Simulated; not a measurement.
**CdS: energies, forces and stress near the listed structure**

Aim: see how energy, forces, stress and gap of CdS answer to moves of single atoms, random distortions, further strains and shifts, distortions that keep the symmetry. Nothing is relaxed unless a step says so.

The COD entry's cell or inner coordinates are ideal or old and differ from later refinements, so a difference from it is no clean test against experiment.

Method: DFT PBEsol, scalar-relativistic, plane waves, PAW.

2 further runs of the same task are left out: 1 that didn't finish, 1 set aside as unsound or not needed.

### 1 The system as given

It takes space group F-43m (No. 216, cubic). The conventional cell has a = 5.820 Å, b = 5.820 Å, c = 5.820 Å, α = 90.00°, β = 90.00°, γ = 90.00°. Cd (site symmetry -43m) has 4 S at 2.52 Å as nearest neighbours. S (site symmetry -43m) has 4 Cd at 2.52 Å as nearest neighbours.

Coordinates:

```xyz
2
Lattice="0.0000 2.9100 2.9100 2.9100 0.0000 2.9100 2.9100 2.9100 0.0000" Properties=species:S:1:pos:R:3 pbc="T T T"
Cd    0.0000    0.0000    0.0000
S     4.3650    4.3650    4.3650
```

The structure comes from the Crystallography Open Database.

### 2 A distortion that keeps the symmetry

The change: strain xx, yy, zz, yz, xz, xy = -3.9, -3.9, -3.9, +0.0, +0.0, +0.0 %.

input.yaml

```yaml
crystal:
  lattice:
    - [0.0, 2.7974703, 2.7974703]
    - [2.7974703, 0.0, 2.7974703]
    - [2.7974703, 2.7974703, 0.0]
  atoms:
    - { symbol: Cd, position: [0.0, 0.0, 0.0] }
    - { symbol: S, position: [0.75, 0.75, 0.75] }
basis:
  ecutwfc: 420
kpoints:
  mp_grid: { grid: [8, 8, 8] }
hamiltonian:
  xc: pbesol
scf:
  occupations: { method: gaussian, width: 0.02 }
output:
  forces: true
  stress: true
  eigenvalues: true
  populations: true
```

Run with:

```console
dft run input.yaml --threads 1 --pin off --max-ram 1331MiB --backend cpu --events-out ev --progress --plain --runs-dir out
```

Standard output, shortened:

```text
Warning: RAYON_NUM_THREADS=1 ignored (pool sized by the plan → 1); use --threads N
[...]
Pseudopotentials: kind: paw
Pseudopotential: Cd, paw, valence charge 20, recommended cutoff 420 eV (normal), Cd.paw
Pseudopotential: S, paw, valence charge 6, recommended cutoff 420 eV (normal), S.paw
Functional definition: PBEsol
[...]
Crystal: 2 atoms, lattice volume = 43.785 Å³
Basis set: ecut = 420 eV, 869 PW (Γ), exchange–correlation on 54×54×54 points (8 copies of the dense FFT grid, shifted against one another)
Bands: 17, of which v1, the nominal top of the filled ones, is band 13 counted from 1 (12 counted from 0)
Symmetry: 24 space group operations
Space group: F-43m (ITA 216), of the structure as read, at distance tolerance 3.5e-5 Å
k-points: 29 of 512 (time reversal used)
[...]
SCF iter   1: F=—  HF=-9070.074719 eV  |F-HF|=—  |Δ(HF+E_count)|=         —  Δρ=5.48e-3  dr2=1.58e-2  ethr=1.77e-3  ⟨swp⟩=5.8  Hψ=2543  notcnv=0
[...]
SCF iter   6: F=-9070.070111 eV  HF=-9070.070111 eV  |F-HF|=3.27e-9  |Δ(HF+E_count)|=   4.15e-8  Δρ=3.52e-6  dr2=2.79e-9  ethr=1.32e-10  ⟨swp⟩=2.0  Hψ=1681  notcnv=0
[...]
SCF converged after 6 iterations
Free energy (F): -9070.070111 eV
[...]
E sigma→0 (E₀):  -9070.070111 eV
Fermi energy:    9.340026 eV
[...]
--- Forces (eV/Å), atoms counted from 1 ---
  atom   1  Cd    -0.00000000    -0.00000000    -0.00000000
  atom   2  S      0.00000000    -0.00000000     0.00000000
[...]
--- Stress (GPa, compression-positive) ---
        9.772130       0.000000      -0.000000
       -0.000000       9.772130       0.000000
       -0.000000       0.000000       9.772130
  P = ⅓ Tr σ = 9.7721 GPa (97.721 kbar)
--- Band table (eV; the first three rows and the last of 29) ---
  k-point 0: bands = ["-92.8062", "-53.9124", "-53.9124", "-53.9124", "-4.5262", "0.4194", "0.4194", "0.4194", "1.1003", "1.1003", "8.7193", "8.7193", "8.7193", "9.9604", "15.0548", "15.0548", "15.0548"]
[...]
--- Löwdin populations: 2 sites ---
  site symbol       q [e]
     0     Cd     18.7041
     1      S      7.0751
  spilling = 0.008491 (of n_electrons = 26.000000)
```

Run time: 5.3 s. Hardware: 1 thread of an x86-64 CPU, shared host; peak memory 0.33 GiB.

Per atom:

| atom | Löwdin electrons |
| --- | --- |
| Cd1 | 18.70 |
| S2 | 7.08 |

The Löwdin counts miss 0.22 of the 26 electrons, which the atomic orbitals do not span, so they are no charges.

### 3 A random distortion, cell strained

The change: strain xx, yy, zz, yz, xz, xy = -2.1, -0.3, -0.1, +0.0, -2.0, -1.6 %; atoms moved by 0.25 Å root mean square, at most 0.25 Å.

input.yaml

```yaml
crystal:
  lattice:
    - [-0.1035669, 2.9033361, 2.9095053]
    - [2.7913884, -0.0440283, 2.8499667]
    - [2.8042215, 2.8566306, -0.0568614]
  atoms:
    - { symbol: Cd, position: [0.0228367698, 0.0483934708, -0.0670841924] }
    - { symbol: S, position: [0.7271632302, 0.7016065292, 0.8170841924] }
basis:
  ecutwfc: 420
kpoints:
  mp_grid: { grid: [8, 8, 8] }
hamiltonian:
  xc: pbesol
scf:
  occupations: { method: gaussian, width: 0.02 }
output:
  forces: true
  stress: true
  eigenvalues: true
```

Run with:

```console
dft run input.yaml --threads 1 --pin off --max-ram 1331MiB --backend cpu --events-out ev --progress --plain --runs-dir out
```

Standard output, shortened:

```text
Warning: RAYON_NUM_THREADS=1 ignored (pool sized by the plan → 1); use --threads N
[...]
[... 4 set-up lines as earlier in the session ...]
[...]
Crystal: 2 atoms, lattice volume = 48.067 Å³
Basis set: ecut = 420 eV, 939 PW (Γ), exchange–correlation on 60×54×54 points (8 copies of the dense FFT grid, shifted against one another)
Bands: 17, of which v1, the nominal top of the filled ones, is band 13 counted from 1 (12 counted from 0)
Symmetry: 1 space group operations
Space group: P1 (ITA 1), of the structure as read, at distance tolerance 3.6e-5 Å
k-points: 260 of 512 (time reversal used)
[...]
SCF iter   1: F=—  HF=-9069.687657 eV  |F-HF|=—  |Δ(HF+E_count)|=         —  Δρ=5.63e-3  dr2=2.09e-2  ethr=1.77e-3  ⟨swp⟩=6.0  Hψ=23493  notcnv=0
[...]
SCF iter   6: F=-9069.682165 eV  HF=-9069.682165 eV  |F-HF|=2.46e-8  |Δ(HF+E_count)|=   9.23e-8  Δρ=9.14e-6  dr2=2.52e-8  ethr=3.85e-10  ⟨swp⟩=5.0  Hψ=19023  notcnv=0
[...]
SCF converged after 6 iterations
Free energy (F): -9069.682165 eV
[...]
E sigma→0 (E₀):  -9069.682165 eV
Fermi energy:    7.950413 eV
[...]
--- Forces (eV/Å), atoms counted from 1 ---
  atom   1  Cd    -1.59932904     1.60951773    -1.74463786
  atom   2  S      1.59932142    -1.60951015     1.74462884
[...]
--- Stress (GPa, compression-positive) ---
       10.164043      -8.667110       7.935313
       -8.667109       6.040051      -3.738919
        7.935313      -3.738918       3.587083
  P = ⅓ Tr σ = 6.5971 GPa (65.971 kbar)
--- Band table (eV; the first three rows and the last of 260) ---
  k-point 0: bands = ["-94.2502", "-55.3869", "-55.3529", "-55.3236", "-5.5947", "-1.0907", "-0.9218", "-0.4168", "-0.2757", "-0.2407", "6.8988", "7.0454", "7.4424", "8.4584", "13.5333", "14.2577", "14.4272"]
[...]
```

It took 29 s on 1 thread of an x86-64 CPU, shared host; peak memory 0.51 GiB.

Sizes of the forces (eV/Å): Cd1 2.86, S2 2.86.

### 4 A distortion that keeps the symmetry

The change: strain xx, yy, zz, yz, xz, xy = +3.0, +3.0, +3.0, +0.0, +0.0, +0.0 %.

input.yaml

```yaml
crystal:
  lattice:
    - [0.0, 2.9959323, 2.9959323]
    - [2.9959323, 0.0, 2.9959323]
    - [2.9959323, 2.9959323, 0.0]
  atoms:
    - { symbol: Cd, position: [0.0, 0.0, 0.0] }
    - { symbol: S, position: [0.75, 0.75, 0.75] }
basis:
  ecutwfc: 420
kpoints:
  mp_grid: { grid: [8, 8, 8] }
hamiltonian:
  xc: pbesol
scf:
  occupations: { method: gaussian, width: 0.02 }
output:
  forces: true
  stress: true
  eigenvalues: true
```

Run with:

```console
dft run input.yaml --threads 1 --pin off --max-ram 1331MiB --backend cpu --events-out ev --progress --plain --runs-dir out
```

Standard output, shortened:

```text
Warning: RAYON_NUM_THREADS=1 ignored (pool sized by the plan → 1); use --threads N
[...]
[... 4 set-up lines as earlier in the session ...]
[...]
Crystal: 2 atoms, lattice volume = 53.781 Å³
Basis set: ecut = 420 eV, 1067 PW (Γ), exchange–correlation on 60×60×60 points (8 copies of the dense FFT grid, shifted against one another)
Bands: 17, of which v1, the nominal top of the filled ones, is band 13 counted from 1 (12 counted from 0)
[... 1 set-up line as earlier in the session ...]
Space group: F-43m (ITA 216), of the structure as read, at distance tolerance 3.8e-5 Å
k-points: 29 of 512 (time reversal used)
[...]
SCF iter   1: F=—  HF=-9070.165704 eV  |F-HF|=—  |Δ(HF+E_count)|=         —  Δρ=5.30e-3  dr2=2.18e-2  ethr=1.77e-3  ⟨swp⟩=5.9  Hψ=2471  notcnv=0
[...]
SCF iter   6: F=-9070.159349 eV  HF=-9070.159349 eV  |F-HF|=7.83e-9  |Δ(HF+E_count)|=   2.09e-7  Δρ=4.48e-6  dr2=6.63e-9  ethr=3.85e-10  ⟨swp⟩=5.0  Hψ=2147  notcnv=0
[...]
SCF converged after 6 iterations
Free energy (F): -9070.159349 eV
[...]
E sigma→0 (E₀):  -9070.159349 eV
Fermi energy:    6.135849 eV
[...]
--- Forces (eV/Å), atoms counted from 1 ---
  atom   1  Cd    -0.00000000     0.00000000    -0.00000000
  atom   2  S      0.00000000    -0.00000000     0.00000000
[...]
--- Stress (GPa, compression-positive) ---
       -4.296633       0.000000      -0.000000
        0.000000      -4.296633       0.000000
       -0.000000       0.000000      -4.296633
  P = ⅓ Tr σ = -4.2966 GPa (-42.966 kbar)
--- Band table (eV; the first three rows and the last of 29) ---
  k-point 0: bands = ["-95.3467", "-56.4472", "-56.4472", "-56.4472", "-6.1969", "-1.7457", "-1.7457", "-1.7457", "-1.3600", "-1.3600", "5.7177", "5.7177", "5.7177", "6.5534", "12.1445", "12.1445", "12.1445"]
[...]
```

Wall time 4.5 s (1 thread of an x86-64 CPU, shared host); peak memory 0.34 GiB.

### 5 Changed: mp_grid.grid [12, 12, 12], occupations.method methfessel_paxton, occupations.width 0.01

Edit input.yaml of step 4 so:

```diff
@@ -11,3 +11,3 @@
 kpoints:
-  mp_grid: { grid: [8, 8, 8] }
+  mp_grid: { grid: [12, 12, 12] }
 hamiltonian:
@@ -15,6 +15,6 @@
 scf:
-  occupations: { method: gaussian, width: 0.02 }
+  occupations: { method: methfessel_paxton, width: 0.01 }
 output:
   forces: true
+  eigenvalues: true
   stress: true
-  eigenvalues: true
```

Run with:

```console
dft run input.yaml --threads 1 --pin off --max-ram 1331MiB --backend cpu --events-out ev --progress --plain --runs-dir out
```

Standard output, shortened:

```text
Warning: RAYON_NUM_THREADS=1 ignored (pool sized by the plan → 1); use --threads N
[...]
[... 4 set-up lines as earlier in the session ...]
[...]
Crystal: 2 atoms, lattice volume = 53.781 Å³
Basis set: ecut = 420 eV, 1067 PW (Γ), exchange–correlation on 60×60×60 points (8 copies of the dense FFT grid, shifted against one another)
Bands: 17, of which v1, the nominal top of the filled ones, is band 13 counted from 1 (12 counted from 0)
[... 2 set-up lines as earlier in the session ...]
k-points: 72 of 1728 (time reversal used)
[...]
Free energy (F): -9070.159735 eV
[...]
E sigma→0 (E₀):  -9070.159735 eV
Fermi energy:    6.135217 eV
Step filling:    the computed levels leave a gap of 0.8360 eV = 83.6 smearing widths at the electron count; against every level under it full and every level over it empty, smearing changes F+E_penalty+E_count by +0.00e0 meV and its σ→0 estimate by +0.00e0 meV
[...]
--- Forces (eV/Å), atoms counted from 1 ---
  atom   1  Cd    -0.00000000     0.00000000     0.00000000
  atom   2  S      0.00000000    -0.00000000    -0.00000000
[...]
--- Stress (GPa, compression-positive) ---
       -4.296014       0.000000      -0.000000
       -0.000000      -4.296014       0.000000
       -0.000000       0.000000      -4.296014
  P = ⅓ Tr σ = -4.2960 GPa (-42.960 kbar)
--- Band table (eV; the first three rows and the last of 72) ---
  k-point 0: bands = ["-95.3467", "-56.4472", "-56.4472", "-56.4472", "-6.1975", "-1.7457", "-1.7457", "-1.7457", "-1.3599", "-1.3599", "5.7171", "5.7171", "5.7171", "6.5532", "12.1443", "12.1444", "12.1444"]
[...]
```

Run time: 9.5 s. Hardware: 1 thread of an x86-64 CPU, shared host; peak memory 0.39 GiB.

| run | ending | energy change | pressure (GPa) | gap (eV) | force (eV/Å) | cycles | time |
| --- | --- | --- | --- | --- | --- | --- | --- |
| step 4 | converged | 0 | -4.3 | 0.84 | 0.00 | 6 | 4.5 s |
| variant | converged | -0.2 meV/atom (σ→0) | -4.3 | 0.84 | 0.00 | 6 | 9.5 s |

Changing the k-point mesh and smearing leaves the energy as it was (-0.2 meV/atom). Cost: 9.5 s against 4.5 s.

### 6 A distortion of lower symmetry

What differs from the listed cell: strain xx, yy, zz, yz, xz, xy = -0.5, -2.0, -0.5, +0.0, +0.0, +0.0 %.

Edit input.yaml of step 4 so:

```diff
@@ -2,5 +2,5 @@
   lattice:
-    - [0.0, 2.9959323, 2.9959323]
-    - [2.9959323, 0.0, 2.9959323]
-    - [2.9959323, 2.9959323, 0.0]
+    - [0.0, 2.8510434, 2.8946934]
+    - [2.8946934, 0.0, 2.8946934]
+    - [2.8946934, 2.8510434, 0.0]
   atoms:
@@ -20 +20,2 @@
   eigenvalues: true
+  populations: true
```

Run with:

```console
dft run input.yaml --threads 1 --pin off --max-ram 1331MiB --backend cpu --events-out ev --progress --plain --runs-dir out
```

Standard output, shortened:

```text
Warning: RAYON_NUM_THREADS=1 ignored (pool sized by the plan → 1); use --threads N
[...]
[... 4 set-up lines as earlier in the session ...]
[...]
Crystal: 2 atoms, lattice volume = 47.779 Å³
Basis set: ecut = 420 eV, 941 PW (Γ), exchange–correlation on 60×60×60 points (8 copies of the dense FFT grid, shifted against one another)
Bands: 17, of which v1, the nominal top of the filled ones, is band 13 counted from 1 (12 counted from 0)
Symmetry: 8 space group operations
Space group: I-4m2 (ITA 119), of the structure as read, at distance tolerance 3.6e-5 Å
k-points: 59 of 512 (time reversal used)
[...]
SCF converged after 6 iterations
Free energy (F): -9070.211868 eV
[...]
E sigma→0 (E₀):  -9070.211868 eV
Fermi energy:    7.905108 eV
[...]
--- Forces (eV/Å), atoms counted from 1 ---
  atom   1  Cd    -0.00000000    -0.00000000     0.00000000
  atom   2  S      0.00000000     0.00000000    -0.00000000
[...]
--- Stress (GPa, compression-positive) ---
        2.115723      -0.000000       0.000000
       -0.000000       2.362284      -0.000000
        0.000000      -0.000000       2.115723
  P = ⅓ Tr σ = 2.1979 GPa (21.979 kbar)
--- Band table (eV; the first three rows and the last of 59) ---
  k-point 0: bands = ["-93.9265", "-55.0321", "-55.0284", "-55.0284", "-5.2695", "-0.5267", "-0.5267", "-0.5176", "0.0137", "0.0223", "7.3350", "7.3350", "7.3817", "8.4286", "13.7541", "13.7541", "13.7618"]
[...]
--- Löwdin populations: 2 sites ---
  site symbol       q [e]
     0     Cd     18.7290
     1      S      7.0625
  spilling = 0.008020 (of n_electrons = 26.000000)
```

It took 9.1 s on 1 thread of an x86-64 CPU, shared host; peak memory 0.37 GiB.

By site:

| atom | Löwdin electrons |
| --- | --- |
| Cd1 | 18.73 |
| S2 | 7.06 |

The Löwdin counts miss 0.21 of the 26 electrons, which the atomic orbitals do not span, so they are no charges.

### 7 One atom moved

The change: atom 2 (S) moved by 0.09 Å.

input.yaml

```yaml
crystal:
  lattice:
    - [0.0, 2.91, 2.91]
    - [2.91, 0.0, 2.91]
    - [2.91, 2.91, 0.0]
  atoms:
    - { symbol: Cd, position: [0.0, 0.0, 0.0] }
    - { symbol: S, position: [0.7264450172, 0.7460189003, 0.7656030928] }
basis:
  ecutwfc: 420
kpoints:
  mp_grid: { grid: [8, 8, 8] }
hamiltonian:
  xc: pbesol
scf:
  occupations: { method: gaussian, width: 0.02 }
output:
  forces: true
  stress: true
  eigenvalues: true
  populations: true
```

Run with:

```console
dft run input.yaml --threads 1 --pin off --max-ram 1331MiB --backend cpu --events-out ev --progress --plain --runs-dir out
```

Standard output, shortened:

```text
Warning: RAYON_NUM_THREADS=1 ignored (pool sized by the plan → 1); use --threads N
[...]
[... 4 set-up lines as earlier in the session ...]
[...]
Crystal: 2 atoms, lattice volume = 49.284 Å³
Basis set: ecut = 420 eV, 941 PW (Γ), exchange–correlation on 60×60×60 points (8 copies of the dense FFT grid, shifted against one another)
Bands: 17, of which v1, the nominal top of the filled ones, is band 13 counted from 1 (12 counted from 0)
[... 1 set-up line as earlier in the session ...]
Space group: P1 (ITA 1), of the structure as read, at distance tolerance 3.7e-5 Å
k-points: 260 of 512 (time reversal used)
[...]
SCF converged after 6 iterations
Free energy (F): -9070.201371 eV
[...]
E sigma→0 (E₀):  -9070.201371 eV
Fermi energy:    7.420962 eV
[...]
--- Forces (eV/Å), atoms counted from 1 ---
  atom   1  Cd     0.21104186    -0.17344864    -0.41778174
  atom   2  S     -0.21104352     0.17344942     0.41778725
[...]
--- Stress (GPa, compression-positive) ---
        0.397163      -1.768538      -0.679347
       -1.768538       0.416917       0.854757
       -0.679347       0.854757       0.230860
  P = ⅓ Tr σ = 0.3483 GPa (3.483 kbar)
--- Band table (eV; the first three rows and the last of 260) ---
  k-point 0: bands = ["-94.3199", "-55.4231", "-55.4225", "-55.4213", "-5.5336", "-0.9312", "-0.8486", "-0.8010", "-0.3638", "-0.3610", "6.8553", "6.9114", "6.9166", "7.9254", "13.3063", "13.3090", "13.3723"]
[...]
--- Löwdin populations: 2 sites ---
  site symbol       q [e]
     0     Cd     18.7375
     1      S      7.0578
  spilling = 0.007872 (of n_electrons = 26.000000)
```

It took 39 s on 1 thread of an x86-64 CPU, shared host; peak memory 0.51 GiB.

By site:

| atom | Löwdin electrons |
| --- | --- |
| Cd1 | 18.74 |
| S2 | 7.06 |

The Löwdin counts miss 0.20 of the 26 electrons, which the atomic orbitals do not span, so they are no charges.

Sizes of the forces (eV/Å): Cd1 0.50, S2 0.50.

### 8 All points side by side

| step | case | energy (meV/atom) | pressure (GPa) | largest force (eV/Å) | gap on the mesh (eV) |
| --- | --- | --- | --- | --- | --- |
| 2 | a distortion that keeps the symmetry | +0.0 | 9.8 | 0.00 | 1.24 |
| 3 | a random distortion, cell strained | +194.0 | 6.6 | 2.86 | 1.02 |
| 4 | a distortion that keeps the symmetry | -44.6 | -4.3 | 0.00 | 0.84 |
| 6 | a distortion of lower symmetry | -70.9 | 2.2 | 0.00 | 1.05 |
| 7 | one atom moved | -65.6 | 0.3 | 0.50 | 1.01 |

Energies are counted from step 2, with the smearing taken to zero. 

**Reading.** Among the distorted cells of the listed formula and level the largest force, 2.86 eV/Å, comes in step 3, shared by 2 atoms. The pressure is 9.8 GPa in the smallest cell and -4.3 GPa in the largest; between them shape and moved atoms count too. Among the distorted cells of the listed formula and level the gap runs from 0.84 eV to 1.24 eV.

The gaps are Kohn-Sham values of a semilocal functional, not quasiparticle or optical gaps. Such gaps usually fall short of the measured ones.
